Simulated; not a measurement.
# AlN with one O guest: a line through a two-coordinate scan

How does the energy of AlN with one O guest (13 atoms in the cell, cell charge −2) vary with place of O13 along a2, at place of O13 along a1 = 0.375?

Method: DFT LDA, scalar-relativistic, plane waves, PAW.

13 further runs of the same task are left out: 13 set aside as unsound or not needed.

## (1) Starting point

The structure is hexagonal, space group P6_3mc (No. 186). Conventional cell: a = 3.089 Å, b = 3.089 Å, c = 4.943 Å, α = 90.00°, β = 90.00°, γ = 120.00°. Al (site symmetry 3m) is surrounded by 4 N at 1.88 to 1.89 Å. N (site symmetry 3m) has 4 Al at 1.88 to 1.89 Å as nearest neighbours.

Coordinates:

```cif
data_structure
_symmetry_space_group_name_H-M 'P 1'
_symmetry_Int_Tables_number 1
_cell_length_a 3.0888
_cell_length_b 3.0888
_cell_length_c 4.9430
_cell_angle_alpha 90.000
_cell_angle_beta 90.000
_cell_angle_gamma 120.000
_cell_volume 40.84
loop_
_atom_site_label
_atom_site_type_symbol
_atom_site_fract_x
_atom_site_fract_y
_atom_site_fract_z
_atom_site_occupancy
Al1 Al 0.33333 0.66667 0.00150 1
Al2 Al 0.66667 0.33333 0.50150 1
N1 N 0.33333 0.66667 0.38350 1
N2 N 0.66667 0.33333 0.88350 1
```

This cell was relaxed beforehand with the same method: volume 10.21 Å³/atom, gap on the mesh 4.42 eV.

## (2) The scan

Atoms count from 1 in the order of the input.

A guest moved over a lattice plane through the rigid host; the plane is (1 0 0) of the conventional cell, half-way across the widest gap between atomic layers, origin above Al4.

First coordinate, place of O13 along a1: 8 values from 0.000 to 0.875, periodic. Second coordinate, place of O13 along a2: 8 values from 0.000 to 0.875, periodic.

Nothing else is relaxed (host rigid, guest held in the plane). Points are written as (first, second).

The two vectors of the plane (Å): (1.544, -2.675, 0.000); (0.000, 0.000, -4.943).

## (3) Grid point (3/8, 0/8) of the map's two axes

input.yaml reads:

```yaml
crystal:
  lattice:
    - [-4.6332595461, -2.6750136462, 0.0]
    - [-4.6332595461, 2.6750136462, 0.0]
    - [-3.0888396974, 0.0, -4.9429778715]
  atoms:
    - { symbol: Al, position: [0.333832851, 0.0004995176, 0.9985014471] }
    - { symbol: Al, position: [0.0004995176, 0.6671661843, 0.9985014471] }
    - { symbol: Al, position: [0.6671661843, 0.333832851, 0.9985014471] }
    - { symbol: Al, position: [0.5004995176, 0.833832851, 0.4985014471] }
    - { symbol: Al, position: [0.1671661843, 0.5004995176, 0.4985014471] }
    - { symbol: Al, position: [0.833832851, 0.1671661843, 0.4985014471] }
    - { symbol: "N", position: [0.461167149, 0.1278338157, 0.6164985529] }
    - { symbol: "N", position: [0.1278338157, 0.7945004824, 0.6164985529] }
    - { symbol: "N", position: [0.7945004824, 0.461167149, 0.6164985529] }
    - { symbol: "N", position: [0.6278338157, 0.961167149, 0.1164985529] }
    - { symbol: "N", position: [0.2945004824, 0.6278338157, 0.1164985529] }
    - { symbol: "N", position: [0.961167149, 0.2945004824, 0.1164985529] }
    - { symbol: O, position: [0.4587701209, 0.583832851, 0.4985014471] }
total_charge: -2
basis:
  ecutwfc: 420
kpoints:
  mp_grid: { grid: [6, 6, 4] }
hamiltonian:
  xc: lda
scf:
  occupations: { method: gaussian, width: 0.05 }
output:
  forces: true
  stress: true
  eigenvalues: true
  write_density: true
  write_potential: true
  elf: true
  volumetric_format: npy
```

Started as:

```sh
dft run input.yaml --threads 4 --pin off --max-ram 8192MiB --backend cpu --events-out ev --progress --plain --runs-dir out
```

What it wrote (excerpt; [...] marks lines left out):

```text
Warning: RAYON_NUM_THREADS=4 ignored (pool sized by the plan → 4); use --threads N
[...]
Pseudopotentials: kind: paw
Pseudopotential: Al, paw, valence charge 3, recommended cutoff 420 eV (normal), Al.paw
Pseudopotential: N, paw, valence charge 5, recommended cutoff 420 eV (normal), N.paw
Pseudopotential: O, paw, valence charge 6, recommended cutoff 420 eV (normal), O.paw
Functional definition: SPW92
[...]
Crystal: 13 atoms, lattice volume = 122.527 Å³
Basis set: ecut = 420 eV, 2375 PW (Γ)
Bands: 41, of which v1, the nominal top of the filled ones, is band 28 counted from 1 (27 counted from 0)
Symmetry: 1 space group operations
Space group: P1 (ITA 1), of the structure as read, at distance tolerance 5.0e-5 Å
k-points: 76 of 144 (time reversal used)
[...]
SCF iter   1: F=—  HF=-5864.588730 eV  |F-HF|=—  |Δ(HF+E_count)|=         —  Δρ=7.46e-2  dr2=6.72e0  ethr=1.77e-3  ⟨swp⟩=6.9  Hψ=16050  notcnv=0  defer=84
[...]
SCF iter   8: F=-5862.511390 eV  HF=-5862.511390 eV  |F-HF|=8.46e-9  |Δ(HF+E_count)|=   6.22e-8  Δρ=3.37e-6  dr2=1.40e-8  ethr=1.79e-10  ⟨swp⟩=17.1  Hψ=23449  notcnv=0
[...]
SCF converged after 8 iterations
Free energy (F): -5862.511390 eV
[...]
E sigma→0 (E₀):  -5862.511177 eV
Entropy (-TS):   -0.000427 eV (-0.033 meV/atom)
Fermi energy:    12.562867 eV
[...]
--- Forces (eV/Å), atoms counted from 1 ---
  atom   1  Al    -0.19543180    -0.44935122     0.79923249
  atom   2  Al     0.30406151     1.04038654     1.13167442
  atom   3  Al    -0.12099364    -0.40465449     1.05610936
  atom   4  Al   -10.12655290     3.64760954     0.05350091
  atom   5  Al    -0.60713095    -0.81239740    -0.50666472
  atom   6  Al    -0.23081646     1.50524917    -0.86594358
  atom   7  N      3.25052722    -1.74344482    -1.09335589
  atom   8  N      1.70748088    12.36195222    -5.78904855
[...]
--- Stress (GPa, compression-positive) ---
       23.153447       0.296508      -0.233190
        0.296508      24.562668      -5.957955
       -0.233190      -5.957956      -0.622808
  P = ⅓ Tr σ = 15.6978 GPa (156.978 kbar)
--- Band table (eV; the first three rows and the last of 76) ---
[...]
```

Wall time 24 s (4 threads of Intel Xeon Platinum 8375C at 2.90GHz (Ice Lake), shared host); peak memory 0.63 GiB.

Density in a lattice plane of the grid's cell (edges 5.35 and 5.35 Å, at 0.499 of the third edge), which holds Al and O.

Ten even steps from ' ' (0.07 e/Å³) to '@' (7.78 e/Å³):
```
    ....                                        
    ........                                    
    ....::....                                  
    ............                                
      ................                          
            ....::------..                      
              ..::++####==::                    
              ..::++%%@@%%==..      ......      
                ..--**%%%%++::..    ........    
                  ..--==++==::..    ....::....  
                      ..::::..        ........  
                                        ......  
                                                
                                                
                    ......                      
                    ..........                  
                    ....::....                  
                      ........                  
                          ..                    
                                                
```
Columns run along the first of these edges and rows up along the second, over one cell in 24 and 20 even steps from the bottom left corner. Atoms in the plane (fractional): Al at (0.50, 0.83), Al at (0.17, 0.50), Al at (0.83, 0.17), O at (0.46, 0.58).

ELF in the same plane.

Values, 12 rows by 12 columns:
```
0.76 0.84 0.83 0.76 0.33 0.01 0.03 0.35 0.40 0.22 0.15 0.41
0.66 0.82 0.78 0.69 0.30 0.02 0.02 0.01 0.17 0.17 0.10 0.23
0.45 0.80 0.76 0.45 0.37 0.60 0.18 0.01 0.45 0.48 0.25 0.16
0.17 0.40 0.52 0.30 0.65 0.72 0.87 0.29 0.55 0.81 0.66 0.41
0.38 0.01 0.02 0.26 0.81 0.50 0.52 0.65 0.26 0.82 0.81 0.75
0.77 0.05 0.03 0.03 0.61 0.82 0.71 0.75 0.16 0.69 0.78 0.81
0.76 0.40 0.01 0.02 0.16 0.27 0.54 0.69 0.30 0.50 0.83 0.80
0.63 0.42 0.18 0.44 0.78 0.55 0.20 0.17 0.26 0.23 0.74 0.78
0.40 0.22 0.17 0.43 0.80 0.84 0.78 0.62 0.24 0.01 0.05 0.40
0.14 0.14 0.11 0.24 0.62 0.79 0.78 0.84 0.78 0.05 0.04 0.02
0.36 0.38 0.25 0.19 0.38 0.73 0.80 0.80 0.79 0.40 0.02 0.03
0.75 0.76 0.67 0.47 0.18 0.33 0.74 0.76 0.63 0.40 0.16 0.39
```
Columns run along the first of these edges and rows up along the second, over one cell in 12 and 12 even steps from the bottom left corner. Atoms in the plane (fractional): Al at (0.50, 0.83), Al at (0.17, 0.50), Al at (0.83, 0.17), O at (0.46, 0.58).

Both are smooth fields of the valence electrons: close to the nuclei they are not physical.

The highest ELF values outside the cores: 0.89 on the N–Al line, 0.7 Å from N; 0.89 on the O–Al line, 0.6 Å from O; 0.87 beside N, off the lines to its neighbours, 0.8 Å from N.

## (4) Point (3/8, 1/8) of the map's two axes

Changes to input.yaml since step 3:

```diff
@@ -18,3 +18,3 @@
     - { symbol: "N", position: [0.961167149, 0.2945004824, 0.1164985529] }
-    - { symbol: O, position: [0.4587701209, 0.583832851, 0.4985014471] }
+    - { symbol: O, position: [0.4171034542, 0.5421661843, 0.6235014471] }
 total_charge: -2
@@ -32,5 +32 @@
   eigenvalues: true
-  write_density: true
-  write_potential: true
-  elf: true
-  volumetric_format: npy
```

Started as:

```sh
dft run input.yaml --threads 4 --pin off --max-ram 8192MiB --backend cpu --events-out ev --progress --plain --runs-dir out
```

What it wrote (excerpt; [...] marks lines left out):

```text
[...]
SCF converged after 10 iterations
Free energy (F): -5860.836802 eV
[...]
E sigma→0 (E₀):  -5860.832954 eV
Entropy (-TS):   -0.007697 eV (-0.592 meV/atom)
Fermi energy:    13.193400 eV
[...]
--- Forces (eV/Å), atoms counted from 1 ---
  atom   1  Al     0.14922605    -0.11016467     0.78607963
  atom   2  Al    -0.02716843     0.77853219     0.21741018
  atom   3  Al    -0.10158291    -0.42569915     0.97970505
  atom   4  Al    -5.32744975     1.15382135     1.99336244
  atom   5  Al     0.76505738    -0.36108942    -0.21673654
  atom   6  Al    -0.05532375     0.53358358    -0.19543012
  atom   7  N      3.50463562    -2.05929140    -0.13604578
  atom   8  N      2.42401071    11.53254485    -1.14980630
[...]
--- Stress (GPa, compression-positive) ---
       19.036132       7.556388      -4.300771
        7.556387      32.178301       0.632143
       -4.300770       0.632142      -5.796699
  P = ⅓ Tr σ = 15.1392 GPa (151.392 kbar)
--- Band table (eV; the first three rows and the last of 76) ---
[...]
```

Wall time 15 s (4 threads of Intel Xeon Platinum 8375C at 2.90GHz (Ice Lake), shared host); peak memory 0.61 GiB.

[end of part 1 of 2]
